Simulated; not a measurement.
**BeBr3: one candidate of a structure search**

Where does this trial cell of BeBr3 go when cell and atoms are let free?

Program: an electronic-structure code. Level of theory: DFT PBE, scalar-relativistic, plane waves, PAW. These are calculated values, not measurements.

### Step 1. Starting point

It takes space group P6_3/mmc (No. 194, hexagonal). The conventional cell has a = 7.286 Å, b = 7.286 Å, c = 5.484 Å, α = 90.00°, β = 90.00°, γ = 120.00°. Be (site symmetry -6m2) has 12 Br at 3.34 to 3.65 Å as nearest neighbours. Around Br (site symmetry mm2) lie 6 Br at 3.31 to 3.58 Å and 4 Be at 3.34 to 3.65 Å.

As a file:

```
Be Br
1.0
     7.28626    0.00000    0.00000
    -3.64313    6.31009    0.00000
     0.00000    0.00000    5.48446
Be Br
2 6
Direct
  0.66667 0.33333 0.75000
  0.33333 0.66667 0.25000
  0.18209 0.36419 0.75000
  0.63581 0.81791 0.75000
  0.18209 0.81791 0.75000
  0.81791 0.63581 0.25000
  0.36419 0.18209 0.25000
  0.81791 0.18209 0.25000
```

A structure generator made this guess: species swapped into a database cell of La3Al (P6_3/mmc, No. 194), with Br on the La sites and Be on the Al sites. The dimensions are guesses.

### Step 2. The guess as it stands, on a coarse mesh

Contents of input.yaml:

```yaml
crystal:
  lattice:
    - [7.28625948, 0.0, 0.0]
    - [-3.64312974, 6.31008581, 0.0]
    - [0.0, 0.0, 5.48445727]
  atoms:
    - { symbol: Be, position: [0.66666667, 0.33333333, 0.75] }
    - { symbol: Be, position: [0.33333333, 0.66666667, 0.25] }
    - { symbol: Br, position: [0.18209387, 0.36418775, 0.75] }
    - { symbol: Br, position: [0.63581225, 0.81790613, 0.75] }
    - { symbol: Br, position: [0.18209387, 0.81790613, 0.75] }
    - { symbol: Br, position: [0.81790613, 0.63581225, 0.25] }
    - { symbol: Br, position: [0.36418775, 0.18209387, 0.25] }
    - { symbol: Br, position: [0.81790613, 0.18209387, 0.25] }
basis:
  ecutwfc: 420
kpoints:
  mp_grid: { grid: [3, 3, 4] }
hamiltonian:
  xc: pbe
scf:
  occupations: { method: gaussian, width: 0.1 }
  lower_state_search: "off"
output:
  forces: true
  stress: true
  eigenvalues: true
```

Command:

```sh
$ dft run input.yaml --threads 1 --pin off --max-ram 2560MiB --backend cpu --events-out ev --progress --plain --runs-dir out
```

Standard output (excerpt; [...] marks lines left out):

```text
[...]
SCF converged after 8 iterations
Free energy (F): -16877.675158 eV
[...]
E sigma→0 (E₀):  -16877.634266 eV
Entropy (-TS):   -0.081782 eV (-10.223 meV/atom)
Fermi energy:    1.447950 eV
[...]
--- Forces (eV/Å), atoms counted from 1 ---
  atom   1  Be     0.00000000     0.00000000     0.00000000
  atom   2  Be    -0.00000000    -0.00000000     0.00000000
  atom   3  Br     0.00000000     0.20885395     0.00000000
  atom   4  Br    -0.18087283    -0.10442698     0.00000000
  atom   5  Br     0.18087283    -0.10442698     0.00000000
  atom   6  Br     0.00000000    -0.20885395     0.00000000
  atom   7  Br     0.18087283     0.10442698     0.00000000
  atom   8  Br    -0.18087283     0.10442698     0.00000000
[...]
--- Stress (GPa, compression-positive) ---
       -2.784000       0.000000       0.000000
        0.000000      -2.784000       0.000000
        0.000000       0.000000      -9.118708
  P = ⅓ Tr σ = -4.8956 GPa (-48.956 kbar)
--- Band table (eV; the first three rows and the last of 9) ---
[...]
```

Run time: 2.2 s. Hardware: 1 thread of Intel Xeon 6975P-C (Granite Rapids), shared host; peak memory 0.48 GiB.

From the probe: pressure -4.9 GPa, largest force 0.21 eV/Å, gap on this mesh none (metal). A cheap, loose relaxation comes first.

### Step 3. A loose first relaxation

Changes to input.yaml since step 2:

```diff
@@ -27 +27,6 @@
   eigenvalues: true
+relax:
+  adjacent_minimum: "off"
+  f_tol: 0.04
+  max_steps: 70
+  cell: { stress_tol: 0.4 }
```

Command:

```sh
$ dft run input.yaml --threads 1 --pin off --max-ram 2560MiB --backend cpu --events-out ev --progress --plain --runs-dir out
```

Standard output:

```text
Warning: RAYON_NUM_THREADS=1 ignored (pool sized by the plan → 1); use --threads N
Engine: dft, x86_64-unknown-linux-gnu
Pseudopotentials: kind: paw
Pseudopotential: Be, paw, valence charge 2, recommended cutoff 420 eV (normal), Be.paw
Pseudopotential: Br, paw, valence charge 7, recommended cutoff 420 eV (normal), Br.paw
Functional definition: PBE
  parameter kappa = 0.804
  parameter beta = 0.06672455060314922
  exchange = pbe_x(kappa = kappa, mu = beta*pi^2/3)
  correlation = pbe_c(beta = beta)
Crystal: 8 atoms, lattice volume = 252.158 Å³
Basis set: ecut = 420 eV, 4879 PW (Γ), exchange–correlation on 100×100×80 points (8 copies of the dense FFT grid, shifted against one another)
Bands: 31, of which v1, the nominal top of the filled ones, is band 23 counted from 1 (22 counted from 0)
Symmetry: 24 space group operations
Space group: P63/mmc (ITA 194), of the structure as read, at distance tolerance 6.3e-5 Å
k-points: 9 of 36
Non-local potential: Be, projectors of the file, l = 0: 2, l = 1: 2, l = 2: 1
Non-local potential: Br, projectors of the file, l = 0: 2, l = 1: 2, l = 2: 2
PAW form: soft (Blöchl's): semilocal exchange-correlation on the pseudo side does not see the compensation charge
PAW one-centre angular grid: Be, 110 points (default); XC on 64 Gauss nodes
PAW one-centre angular grid: Br, 110 points (default); XC on 64 Gauss nodes
Initial density: superposition of atomic densities (neutral atoms: chi_scale 0, normalization atom), corrected by the library's trained network
Initial wavefunctions: pseudopotential atomic-orbital guess
Functional: x = pbe(κ = 0.804, μ = 0.2195149727645171), c = pbe(β = 0.06672455060314922)
SCF iter   1: F=—  HF=-16877.704168 eV  |F-HF|=—  |Δ(HF+E_count)|=         —  Δρ=5.01e-3  dr2=1.75e-1  ethr=1.77e-3  ⟨swp⟩=9.4  Hψ=1498  notcnv=0  defer=2
preconditioner: auto → Kerker (q_TF=auto, 2.055 Å⁻¹)  [metal: Δε(μ)=0.013 eV  Ē_g=7.145 eV  σ=0.100 eV  W_gap=0.07  n_scr=32 (ndim 8)  ℏωp=15.9 eV  f_vac=0.003  D(μ)=17.58/eV (n_scr^D=180)]
SCF iter   2: F=—  HF=-16877.685212 eV  |F-HF|=—  |Δ(HF+E_count)|=   1.90e-2  Δρ=2.91e-3  dr2=6.95e-2  ethr=3.81e-4  ⟨swp⟩=1.0  Hψ=351  notcnv=0  defer=4
SCF iter   3: F=—  HF=-16877.675412 eV  |F-HF|=—  |Δ(HF+E_count)|=   9.80e-3  Δρ=6.95e-4  dr2=4.26e-3  ethr=1.51e-4  ⟨swp⟩=2.0  Hψ=319  notcnv=0  defer=4
SCF iter   4: F=—  HF=-16877.675232 eV  |F-HF|=—  |Δ(HF+E_count)|=   1.79e-4  Δρ=1.03e-4  dr2=4.45e-5  ethr=9.25e-6  ⟨swp⟩=2.3  Hψ=390  notcnv=0  defer=4
SCF iter   5: F=—  HF=-16877.675153 eV  |F-HF|=—  |Δ(HF+E_count)|=   7.88e-5  Δρ=2.93e-5  dr2=4.30e-6  ethr=9.68e-8  ⟨swp⟩=2.0  Hψ=436  notcnv=0  defer=4
SCF iter   6: F=—  HF=-16877.675157 eV  |F-HF|=—  |Δ(HF+E_count)|=   3.42e-6  Δρ=1.10e-5  dr2=1.27e-6  ethr=9.34e-9  ⟨swp⟩=2.3  Hψ=427  notcnv=0  defer=4
SCF iter   7: F=—  HF=-16877.675158 eV  |F-HF|=—  |Δ(HF+E_count)|=   7.45e-7  Δρ=3.89e-6  dr2=1.39e-7  ethr=2.76e-9  ⟨swp⟩=2.0  Hψ=414  notcnv=0  defer=4
SCF iter   8: F=-16877.675158 eV  HF=-16877.675158 eV  |F-HF|=3.95e-9  |Δ(HF+E_count)|=   4.32e-8  Δρ=8.60e-7  dr2=2.80e-9  ethr=2.17e-10  ⟨swp⟩=9.6  Hψ=1229  notcnv=0
SCF 1 converged in 8 iterations: F = -16877.675158 eV  dr2 = 2.80e-9
relax step   1: F+E_penalty+E_count = -16877.67515761 eV  Δ(F+E_penalty+E_count) = +0.000e0 eV  max|allowed force component| = 2.089e-1 eV/Å  Δτ_max = 0.0000 Å  P = -4.896 GPa  Ω = 252.158 Å³  (8 SCF iters, dr2 threshold 1.00e-7 eV, accepted)
[... from here on, the SCF cycles and remarks between the steps are left out ...]
relax step   2: F+E_penalty+E_count = -16878.53121514 eV  Δ(F+E_penalty+E_count) = -8.561e-1 eV  max|allowed force component| = 8.674e-2 eV/Å  Δτ_max = 0.0241 Å  P = -4.416 GPa  Ω = 234.321 Å³  energy of the carried Pulay correction = +9.821e-4 eV  (6 SCF iters, dr2 threshold 8.00e-7 eV, accepted)
relax step   3: F+E_penalty+E_count = -16879.44667084 eV  Δ(F+E_penalty+E_count) = -9.155e-1 eV  max|allowed force component| = 5.951e-2 eV/Å  Δτ_max = 0.0111 Å  P = -3.925 GPa  Ω = 221.210 Å³  energy of the carried Pulay correction = +1.751e-3 eV  (6 SCF iters, dr2 threshold 8.00e-7 eV, accepted)
relax step   4: F+E_penalty+E_count = -16880.45560337 eV  Δ(F+E_penalty+E_count) = -1.009e0 eV  max|allowed force component| = 1.295e-1 eV/Å  Δτ_max = 0.0079 Å  P = -3.278 GPa  Ω = 209.903 Å³  energy of the carried Pulay correction = +2.450e-3 eV  (7 SCF iters, dr2 threshold 8.00e-7 eV, accepted)
relax step   5: F+E_penalty+E_count = -16881.56629571 eV  Δ(F+E_penalty+E_count) = -1.111e0 eV  max|allowed force component| = 2.992e-1 eV/Å  Δτ_max = 0.0152 Å  P = -2.436 GPa  Ω = 201.188 Å³  energy of the carried Pulay correction = +3.012e-3 eV  (7 SCF iters, dr2 threshold 8.00e-7 eV, accepted)
relax step   6: F+E_penalty+E_count = -16882.74728071 eV  Δ(F+E_penalty+E_count) = -1.181e0 eV  max|allowed force component| = 4.979e-1 eV/Å  Δτ_max = 0.0294 Å  P = -1.168 GPa  Ω = 193.460 Å³  energy of the carried Pulay correction = +3.530e-3 eV  (7 SCF iters, dr2 threshold 8.00e-7 eV, accepted)
relax step   7: F+E_penalty+E_count = -16884.03329873 eV  Δ(F+E_penalty+E_count) = -1.286e0 eV  max|allowed force component| = 5.374e-1 eV/Å  Δτ_max = 0.0485 Å  P = +0.329 GPa  Ω = 187.109 Å³  energy of the carried Pulay correction = +3.968e-3 eV  (6 SCF iters, dr2 threshold 8.00e-7 eV, accepted)
relax step   8: F+E_penalty+E_count = -16885.21108743 eV  Δ(F+E_penalty+E_count) = -1.178e0 eV  max|allowed force component| = 1.290e-1 eV/Å  Δτ_max = 0.0774 Å  P = +2.620 GPa  Ω = 182.690 Å³  energy of the carried Pulay correction = +4.281e-3 eV  (6 SCF iters, dr2 threshold 8.00e-7 eV, accepted)
relax step   9: F+E_penalty+E_count = -16885.94817349 eV  Δ(F+E_penalty+E_count) = -7.371e-1 eV  max|allowed force component| = 2.566e-1 eV/Å  Δτ_max = 0.0317 Å  P = +3.061 GPa  Ω = 185.437 Å³  energy of the carried Pulay correction = +4.086e-3 eV  (6 SCF iters, dr2 threshold 8.00e-7 eV, accepted)
relax step  10: F+E_penalty+E_count = -16886.27150859 eV  Δ(F+E_penalty+E_count) = -3.233e-1 eV  max|allowed force component| = 2.240e-1 eV/Å  Δτ_max = 0.0922 Å  P = +1.186 GPa  Ω = 204.503 Å³  energy of the carried Pulay correction = +2.796e-3 eV  (6 SCF iters, dr2 threshold 8.00e-7 eV, accepted)
relax step  11: F+E_penalty+E_count = -16886.47238154 eV  Δ(F+E_penalty+E_count) = -2.009e-1 eV  max|allowed force component| = 1.245e-1 eV/Å  Δτ_max = 0.0334 Å  P = -0.542 GPa  Ω = 219.565 Å³  energy of the carried Pulay correction = +1.851e-3 eV  (6 SCF iters, dr2 threshold 8.00e-7 eV, accepted)
relax step  12: F+E_penalty+E_count = -16887.22463266 eV  Δ(F+E_penalty+E_count) = -7.523e-1 eV  max|allowed force component| = 8.779e-2 eV/Å  Δτ_max = 0.0279 Å  P = -0.207 GPa  Ω = 220.566 Å³  energy of the carried Pulay correction = +1.790e-3 eV  (6 SCF iters, dr2 threshold 8.00e-7 eV, accepted)
relax step  13: F+E_penalty+E_count = -16887.04070354 eV  Δ(F+E_penalty+E_count) = +1.839e-1 eV  max|allowed force component| = 1.832e-3 eV/Å  Δτ_max = 0.0320 Å  P = +2.921 GPa  Ω = 218.056 Å³  energy of the carried Pulay correction = +1.943e-3 eV  (6 SCF iters, dr2 threshold 8.00e-7 eV, rejected (line search))
relax step  14: F+E_penalty+E_count = -16887.37048491 eV  Δ(F+E_penalty+E_count) = -1.459e-1 eV  max|allowed force component| = 5.702e-2 eV/Å  Δτ_max = 0.0094 Å  P = -0.298 GPa  Ω = 223.593 Å³  energy of the carried Pulay correction = +1.608e-3 eV  (7 SCF iters, accepted)
relax step  15: F+E_penalty+E_count = -16887.33210948 eV  Δ(F+E_penalty+E_count) = +3.838e-2 eV  max|allowed force component| = 8.921e-2 eV/Å  Δτ_max = 0.0001 Å  P = +1.914 GPa  Ω = 214.453 Å³  energy of the carried Pulay correction = +2.165e-3 eV  (6 SCF iters, dr2 threshold 8.00e-7 eV, rejected (line search))
relax step  16: F+E_penalty+E_count = -16887.38753954 eV  Δ(F+E_penalty+E_count) = -1.705e-2 eV  max|allowed force component| = 1.284e-3 eV/Å  Δτ_max = 0.0107 Å  P = +0.059 GPa  Ω = 224.038 Å³  energy of the carried Pulay correction = +1.582e-3 eV  (7 SCF iters, accepted)
relax step  17: F+E_penalty+E_count = -16887.63506653 eV  Δ(F+E_penalty+E_count) = -2.475e-1 eV  max|allowed force component| = 3.355e-3 eV/Å  Δτ_max = 0.0000 Å  P = +1.313 GPa  Ω = 224.038 Å³  stress off target by 2.05e0 GPa  SCF on the basis re-selected at this cell (its energy is not comparable with the rows above)  (5 SCF iters)
relax step  18: F+E_penalty+E_count = -16887.68713415 eV  Δ(F+E_penalty+E_count) = -5.207e-2 eV  max|allowed force component| = 8.932e-3 eV/Å  Δτ_max = 0.0118 Å  P = +1.115 GPa  Ω = 228.258 Å³  energy of the carried Pulay correction = -2.844e-4 eV  (5 SCF iters, dr2 threshold 8.00e-7 eV, accepted)
relax step  19: F+E_penalty+E_count = -16887.74981142 eV  Δ(F+E_penalty+E_count) = -6.268e-2 eV  max|allowed force component| = 2.657e-2 eV/Å  Δτ_max = 0.0166 Å  P = +0.850 GPa  Ω = 234.549 Å³  energy of the carried Pulay correction = -6.984e-4 eV  (5 SCF iters, dr2 threshold 8.00e-7 eV, accepted)
relax step  20: F+E_penalty+E_count = -16887.82100596 eV  Δ(F+E_penalty+E_count) = -7.119e-2 eV  max|allowed force component| = 9.025e-3 eV/Å  Δτ_max = 0.0291 Å  P = +0.591 GPa  Ω = 244.655 Å³  energy of the carried Pulay correction = -1.342e-3 eV  (6 SCF iters, dr2 threshold 8.00e-7 eV, accepted)
relax step  21: F+E_penalty+E_count = -16887.88583945 eV  Δ(F+E_penalty+E_count) = -6.483e-2 eV  max|allowed force component| = 1.688e-2 eV/Å  Δτ_max = 0.0402 Å  P = +0.288 GPa  Ω = 260.158 Å³  energy of the carried Pulay correction = -2.274e-3 eV  (5 SCF iters, dr2 threshold 8.00e-7 eV, accepted)
relax step  22: F+E_penalty+E_count = -16887.91860814 eV  Δ(F+E_penalty+E_count) = -3.277e-2 eV  max|allowed force component| = 2.542e-3 eV/Å  Δτ_max = 0.0483 Å  P = +0.085 GPa  Ω = 279.383 Å³  energy of the carried Pulay correction = -3.349e-3 eV  (6 SCF iters, dr2 threshold 4.22e-7 eV, accepted)
relax step  23: F+E_penalty+E_count = -16887.92087022 eV  Δ(F+E_penalty+E_count) = -2.262e-3 eV  max|allowed force component| = 1.177e-2 eV/Å  Δτ_max = 0.0150 Å  P = +0.023 GPa  Ω = 286.130 Å³  energy of the carried Pulay correction = -3.704e-3 eV  (6 SCF iters, accepted)
relax step  24: F+E_penalty+E_count = -16887.93593710 eV  Δ(F+E_penalty+E_count) = -1.507e-2 eV  max|allowed force component| = 1.185e-2 eV/Å  Δτ_max = 0.0000 Å  P = +0.120 GPa  Ω = 286.130 Å³  stress off target by 1.40e-1 GPa  SCF on the basis re-selected at this cell (its energy is not comparable with the rows above)  (4 SCF iters)
basis re-selected at this cell: Δ(F+E_penalty+E_count) = -1.507e-2 eV, ΔP = +0.097 GPa vs the last step (what re-selecting the basis moved, of the pressure what is left beyond the Pulay correction that the steps carried, after the strain that the cell walked since its last selection, with what the two solves' SCF thresholds leave and, on support functions, any second-order correction that the steps lacked; it is no measure of the basis error at this ecutwfc). The dense FFT grid was sized anew with the basis: this SCF ran on 72×72×20 points, the steps before it on 64×64×20, so part of this shift can come from that change (see relax.cell in the input reference). This SCF's stress stands 1.40e-1 GPa from its target on what of the cell is left free (relax.cell.stress_tol is 4.00e-1 GPa) and its largest allowed force component is 1.19e-2 eV/Å (relax.f_tol is 4.00e-2 eV/Å): within both
SCF converged after 4 iterations
Free energy (F): -16887.935937 eV
Harris-Foulkes:  -16887.935937 eV  (|F-HF|=5.68e-10)
Internal energy: -16887.935937 eV  (E = F + TS)
E sigma→0 (E₀):  -16887.935937 eV
Entropy (-TS):   -0.000000 eV (-0.000 meV/atom)
Fermi energy:    0.936526 eV
--- Per-component energies (eV) ---
  E_band       = -240.639566
  E_kinetic    = 830.639995
  E_local      = -2465.285055  (includes V_loc(G=0)·N_el)
  E_nonlocal   = 430.105689
  E_hartree    = 845.441773
  E_xc         = -1619.081050
  E_vxc        = -653.720159  (∫ρ·V_xc dr)
  E_paw        = -13599.635608  (= ΣΔE_a)
  E_vpaw       = -73.264747  (= ΣTr[D̂ρ^β])
  E_aug_tail   = -0.000001  (compensation charges beyond the density's cutoff)
  E_ewald      = -1310.121680
  E_smearing   = -0.000000  (= −TS)
  E_closure    = 0.000000  (closes the sum)
  Σ components = -16887.935937   (vs F -16887.935937, Δ=0.00e0)
--- Forces (eV/Å), atoms counted from 1 ---
  atom   1  Be     0.00000000     0.00000000     0.00000000
  atom   2  Be     0.00000000    -0.00000000     0.00000000
  atom   3  Br     0.00000000     0.01185372     0.00000000
  atom   4  Br    -0.01026562    -0.00592686     0.00000000
  atom   5  Br     0.01026562    -0.00592686     0.00000000
  atom   6  Br     0.00000000    -0.01185372     0.00000000
  atom   7  Br     0.01026562     0.00592686     0.00000000
  atom   8  Br    -0.01026562     0.00592686     0.00000000
  max |Σ_I F_I| component: 1.04e-17 eV/Å
--- Stress (GPa, compression-positive) ---
        0.110558       0.000000       0.000000
       -0.000000       0.110558       0.000000
        0.000000       0.000000       0.140158
  P = ⅓ Tr σ = 0.1204 GPa (1.204 kbar)
--- Band table (eV; the first three rows and the last of 9) ---
  k-point 0: bands = ["-14.9763", "-14.9212", "-14.3446", "-14.3446", "-14.3199", "-14.3199", "-4.9834", "-4.7973", "-3.1393", "-3.1393", "-3.0537", "-3.0537", "-1.7593", "-1.7593", "-1.4727", "-1.2567", "-1.2567", "-0.7680", "0.5282", "0.5623", "1.3300", "1.3300", "1.3476", "1.3476", "4.5337", "5.8671", "6.0517", "6.0517", "6.0911", "7.2762", "7.2762"]
[... 3 lines left out ...]
--- Relaxed structure (22 steps of the walk, 20 accepted, 2 SCFs on fresh bases) ---
  F+E_penalty+E_count = -16887.93593710 eV   max|allowed force component| = 1.185e-2 eV/Å   (the final SCF, on the basis selected at the relaxed cell)
  cell:  # Å, volume = 286.1297 Å³
    - [10.538460000792233, 1.2586788475221578e-33, 0.0]
    - [-5.269230000396116, 9.126574077452247, 0.0]
    - [0.0, 0.0, 2.974938644440541]
  atoms:
    - { symbol: Be, position: [0.6666666666666666, 0.33333333333333337, 0.75] }
    - { symbol: Be, position: [0.33333333333333337, 0.6666666666666667, 0.25] }
    - { symbol: Br, position: [0.22806913737330933, 0.45613827474661867, 0.75] }
    - { symbol: Br, position: [0.5438617252533816, 0.7719308626266909, 0.75] }
    - { symbol: Br, position: [0.22806913737330925, 0.7719308626266909, 0.75] }
    - { symbol: Br, position: [0.7719308626266908, 0.5438617252533814, 0.25] }
    - { symbol: Br, position: [0.4561382747466186, 0.22806913737330933, 0.25] }
    - { symbol: Br, position: [0.7719308626266912, 0.22806913737330933, 0.25] }
```

It took 65 s on 1 thread of Intel Xeon 6975P-C (Granite Rapids), shared host; peak memory 0.52 GiB.

Relaxation path:

```
step  E - E(step 1) (eV/cell)  largest force component (eV/Å)  pressure (GPa)  volume (Å³)
   1                   0.0000                          0.2089           -4.90       252.16
   2                  -0.8561                          0.0867           -4.42       234.32
   3                  -1.7715                          0.0595           -3.92       221.21
   4                  -2.7804                          0.1295           -3.28       209.90
   5                  -3.8911                          0.2992           -2.44       201.19
   6                  -5.0721                          0.4979           -1.17       193.46
   7                  -6.3581                          0.5374            0.33       187.11
   8                  -7.5359                          0.1290            2.62       182.69
   9                  -8.2730                          0.2566            3.06       185.44
  10                  -8.5964                          0.2240            1.19       204.50
  11                  -8.7972                          0.1245           -0.54       219.57
  12                  -9.5495                          0.0878           -0.21       220.57
  13                  -9.3655                          0.0018            2.92       218.06
  14                  -9.6953                          0.0570           -0.30       223.59
  15                  -9.6570                          0.0892            1.91       214.45
  16                  -9.7124                          0.0013            0.06       224.04
  17                  -9.9599                          0.0034            1.31       224.04
  18                 -10.0120                          0.0089            1.12       228.26
  19                 -10.0747                          0.0266            0.85       234.55
  20                 -10.1458                          0.0090            0.59       244.66
  21                 -10.2107                          0.0169            0.29       260.16
  22                 -10.2435                          0.0025            0.08       279.38
  23                 -10.2457                          0.0118            0.02       286.13
  24                 -10.2608                          0.0119            0.12       286.13
```

Step 1 is the start. Steps 17, 24 each repeat the geometry before them on a plane-wave basis chosen anew, so the energy can jump there without any move. Steps 13, 15 were tried and not accepted.

|  | before | after | change |
| --- | --- | --- | --- |
| a (Å) | 7.286 | 10.538 | +44.6 % |
| b (Å) | 7.286 | 10.538 | +44.6 % |
| c (Å) | 5.484 | 2.975 | -45.8 % |
| volume (Å³/atom) | 31.52 | 35.77 | +13.5 % |
| shortest distance (Å) | 3.306 | 2.430 | -26.5 % |
| space group (0.01 Å) | P6_3/mmc | P6_3/mmc | same |

The end holds layers, chains or molecules that no bond joins, and this functional has no dispersion term, so the space between them comes out too large.

The run keeps the 24 symmetry operations of the start, so it could not have lowered the symmetry.

[end of part 1 of 3]
